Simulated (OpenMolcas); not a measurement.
# Ti²⁺ among point charges: CASSCF and CASPT2 levels and susceptibility, part 2 of 2

Aim: the splitting of the states of Ti²⁺ in the field of 6 point charges, its lowest levels with spin-orbit coupling and its magnetic susceptibility.

OpenMolcas 26.06; ANO-RCC-VDZP, DKH2, active space 2 electrons in 5 orbitals (3d), orbitals: per spin and parity. Surroundings: 6 point charges of -2.2 e arranged as an octahedron (Oh), 2.14 Å from the ion. Earlier steps stand in the parts before.

### Step 6. CASPT2: IPEA 0.25, imaginary shift 0.1 (closed shells correlated: 3s 3p)

The input, a.inp:

```
>>> COPY JOB001 $Project.JobIph
&CASPT2
Multistate=10 1 2 3 4 5 6 7 8 9 10
NoMult
Frozen=2 3
IPEA=0.25
Imaginary=0.1
MaxIter=60
WThr=0.0 0.3 0.05
PrWF=0.5
NoMix
>>> COPY JOB002 $Project.JobIph
&CASPT2
Multistate=15 1 2 3 4 5 6 7 8 9 10 11 12 13 14 15
NoMult
Frozen=2 3
IPEA=0.25
Imaginary=0.1
MaxIter=60
WThr=0.0 0.3 0.05
PrWF=0.5
NoMix
```

The program printed:

```text
Orbital specifications:
      -----------------------

      Symmetry species                           1   2
                                                ag  au
      Frozen orbitals                            2   3
      Inactive orbitals                          1   3
      Active orbitals                            5   0
      Secondary orbitals                         7  13
      Deleted orbitals                           0   0
      Number of basis functions                 15  19
Type of calculation                        SS-CASPT2
      Fock operator                              state-specific
      IPEA shift                                 0.25
      Real shift                                 0.00
      Imaginary shift                            0.10
      The input orbitals will be transformed to quasi-canonical
Reference energy:        -858.6323780021
      E2 (Non-variational):      -0.2392189566
      Shift correction:          -0.0001698895
      E2 (Variational):          -0.2393888461
      Total energy:            -858.8717668483
      Residual norm:              0.0000004834
      Reference weight:           0.94953
      Contributions to the CASPT2 correlation energy
      Active & Virtual Only:         -0.0083731140
      One Inactive Excited:          -0.0767324866
      Two Inactive Excited:          -0.1541133561
Reference energy:        -858.6323780021
      E2 (Non-variational):      -0.2387344018
      Shift correction:          -0.0001680743
      E2 (Variational):          -0.2389024761
      Total energy:            -858.8712804782
      Residual norm:              0.0000005222
      Reference weight:           0.94978
      Contributions to the CASPT2 correlation energy
      Active & Virtual Only:         -0.0083530362
      One Inactive Excited:          -0.0763493694
      Two Inactive Excited:          -0.1540319961
::    CASPT2 Root  1     Total energy:   -858.87176685
::    CASPT2 Root  2     Total energy:   -858.87128048
::    CASPT2 Root  3     Total energy:   -858.87131498
::    CASPT2 Root  4     Total energy:   -858.82479215
::    CASPT2 Root  5     Total energy:   -858.82479831
::    CASPT2 Root  6     Total energy:   -858.82320229
::    CASPT2 Root  7     Total energy:   -858.78525355
::    CASPT2 Root  8     Total energy:   -858.78525318
::    CASPT2 Root  9     Total energy:   -858.78334853
::    CASPT2 Root 10     Total energy:   -858.76626637
Orbital specifications:
      -----------------------

      Symmetry species                           1   2
                                                ag  au
      Frozen orbitals                            2   3
      Inactive orbitals                          1   3
      Active orbitals                            5   0
      Secondary orbitals                         7  13
      Deleted orbitals                           0   0
      Number of basis functions                 15  19
Type of calculation                        SS-CASPT2
      Fock operator                              state-specific
      IPEA shift                                 0.25
      Real shift                                 0.00
      Imaginary shift                            0.10
      The input orbitals will be transformed to quasi-canonical
Reference energy:        -858.5828404967
      E2 (Non-variational):      -0.2487532114
      Shift correction:          -0.0002826145
      E2 (Variational):          -0.2490358259
      Total energy:            -858.8318763226
      Residual norm:              0.0000000329
      Reference weight:           0.94327
      Contributions to the CASPT2 correlation energy
      Active & Virtual Only:         -0.0146865020
      One Inactive Excited:          -0.0763945823
      Two Inactive Excited:          -0.1576721271
Reference energy:        -858.5828404966
      E2 (Non-variational):      -0.2487561068
      Shift correction:          -0.0002725265
      E2 (Variational):          -0.2490286332
      Total energy:            -858.8318691298
      Residual norm:              0.0000009335
      Reference weight:           0.94350
      Contributions to the CASPT2 correlation energy
      Active & Virtual Only:         -0.0146998808
      One Inactive Excited:          -0.0763702463
      Two Inactive Excited:          -0.1576859797
::    CASPT2 Root  1     Total energy:   -858.83187632
::    CASPT2 Root  2     Total energy:   -858.83186913
::    CASPT2 Root  3     Total energy:   -858.83187755
::    CASPT2 Root  4     Total energy:   -858.82895180
::    CASPT2 Root  5     Total energy:   -858.82895797
::    CASPT2 Root  6     Total energy:   -858.79138605
::    CASPT2 Root  7     Total energy:   -858.77741627
::    CASPT2 Root  8     Total energy:   -858.77665395
::    CASPT2 Root  9     Total energy:   -858.77599140
::    CASPT2 Root 10     Total energy:   -858.76186046
::    CASPT2 Root 11     Total energy:   -858.76320239
::    CASPT2 Root 12     Total energy:   -858.76396205
::    CASPT2 Root 13     Total energy:   -858.71060471
::    CASPT2 Root 14     Total energy:   -858.71059937
::    CASPT2 Root 15     Total energy:   -858.65292817
```

Time for this run: 1.9 s (1 thread, shared host).

SS-CASPT2: lowest energy less the reference's lowest, -0.2391 hartree; reference weights 0.929 to 0.956.

Spin-free states, with their symmetry labels:

```
state  degeneracy  E (cm-1)  free-ion L (%)
  3T1           3         0          F (95)
  1T2           3      8687          D (66)
   1E           2      9328          D (54)
  3T2           3     10357         F (100)
  1A1           1     17573          G (78)
  3T1           3     19058          P (95)
  1T2           3     20799          G (66)
  3A2           1     23086         F (100)
  1T1           3     23801         G (100)
   1E           2     35303          G (54)
  1A1           1     47961          S (78)
```

With spin-orbit coupling:

| E (cm-1) | Degeneracy | Label | 2S+1 |
| --- | --- | --- | --- |
| 0 | 2 | E | 3 |
| 3 | 3 | T2 | 3 |
| 160 | 3 | T1 | 3 |
| 240 | 1 | A1 | 3 |
| 8750 | 3 | T2 | 1 |
| 9410 | 2 | E | 1 |
| 10390 | 1 | A2 | 3 |
| 10420 | 3 | T2 | 3 |
| 10470 | 3 | T1 | 3 |
| 10470 | 2 | E | 3 |
| 17650 | 1 | A1 | 1 |
| 19050 | 1 | A1 | 3 |
| 19090 | 3 | T1 | 3 |
| 19190 | 3 | T2 | 3 |
| 19190 | 2 | E | 3 |
| 20880 | 3 | T2 | 1 |
| 23180 | 3 | T2 | 3 |
| 23880 | 3 | T1 | 1 |
| 35390 | 2 | E | 1 |
| 48050 | 1 | A1 | 1 |

Powder χT (cm³ K/mol): 0.06 at 2 K, 0.10 at 5 K, 0.13 at 10 K, 0.19 at 20 K, 0.38 at 50 K, 0.66 at 100 K, 0.86 at 150 K, 0.99 at 200 K, 1.08 at 250 K, 1.15 at 300 K.

A ligand-field fit to the states below 45000 cm-1 gives 10Dq = 12735 cm-1, B = 616 cm-1 and C = 2607 cm-1 (C/B = 4.23), with a deviation of 634 cm-1.

### Step 7. The methods side by side

A. CASSCF
B. SS-CASPT2, IPEA 0.25, imaginary shift 0.1 (closed shells correlated: 3s 3p)

```
method  ground state  first state of that spin (cm-1)  first gap with spin-orbit (cm-1)  χT at 300 K
     A           3T1                         3T2 9054                               2.9         1.15
     B           3T1                        3T2 10360                               2.6         1.15
```

### Step 8. What came out

What follows sums up all 2 parts.

| quantity | value |
| --- | --- |
| method | SS-CASPT2, IPEA 0.25, imaginary shift 0.1 (closed shells correlated: 3s 3p) |
| spin-free ground state | 3T1, 3-fold in its orbital part |
| first state of the same spin within the active space | 3T2 at 10400 cm⁻¹ |
| lowest level | 2-fold E, g = 0.00, 0.00, 0.00 |
| next level | 2.6 cm⁻¹ |
| χT at 300 K | 1.15 cm³ K/mol |
| effective moment at 300 K | 3.04 μB |

Cost by method:

```
                                              method  time of its own steps  time with the reference
                                           A. CASSCF                  5.3 s                    5.3 s
B. SS-CASPT2, IPEA 0.25, imaginary shift 0.1, +3s 3p                  1.9 s                    7.2 s
```

Times are of one thread on a shared host.

In words: The spin-free ground state (3T1) comes to 95 % from free-ion F terms and keeps the highest spin of the shell. χT at 300 K is 1.15, against 1.00 cm³ K/mol for the spin alone, so orbital moment adds to it. A ligand-field fit to the states below 45000 cm-1 gives 10Dq = 12735 cm-1, B = 616 cm-1 and C = 2607 cm-1 (C/B = 4.23), with a deviation of 634 cm-1. CASPT2 does not keep the components of a term degenerate, and the means are used. The field of point charges can differ much from that of real complexes. This is an electrostatic model: the charges have no orbitals.

Of two timed runs behind this, the shorter took 1.9 s of wall time and the longer 5.3 s, on one thread (processor not recorded).
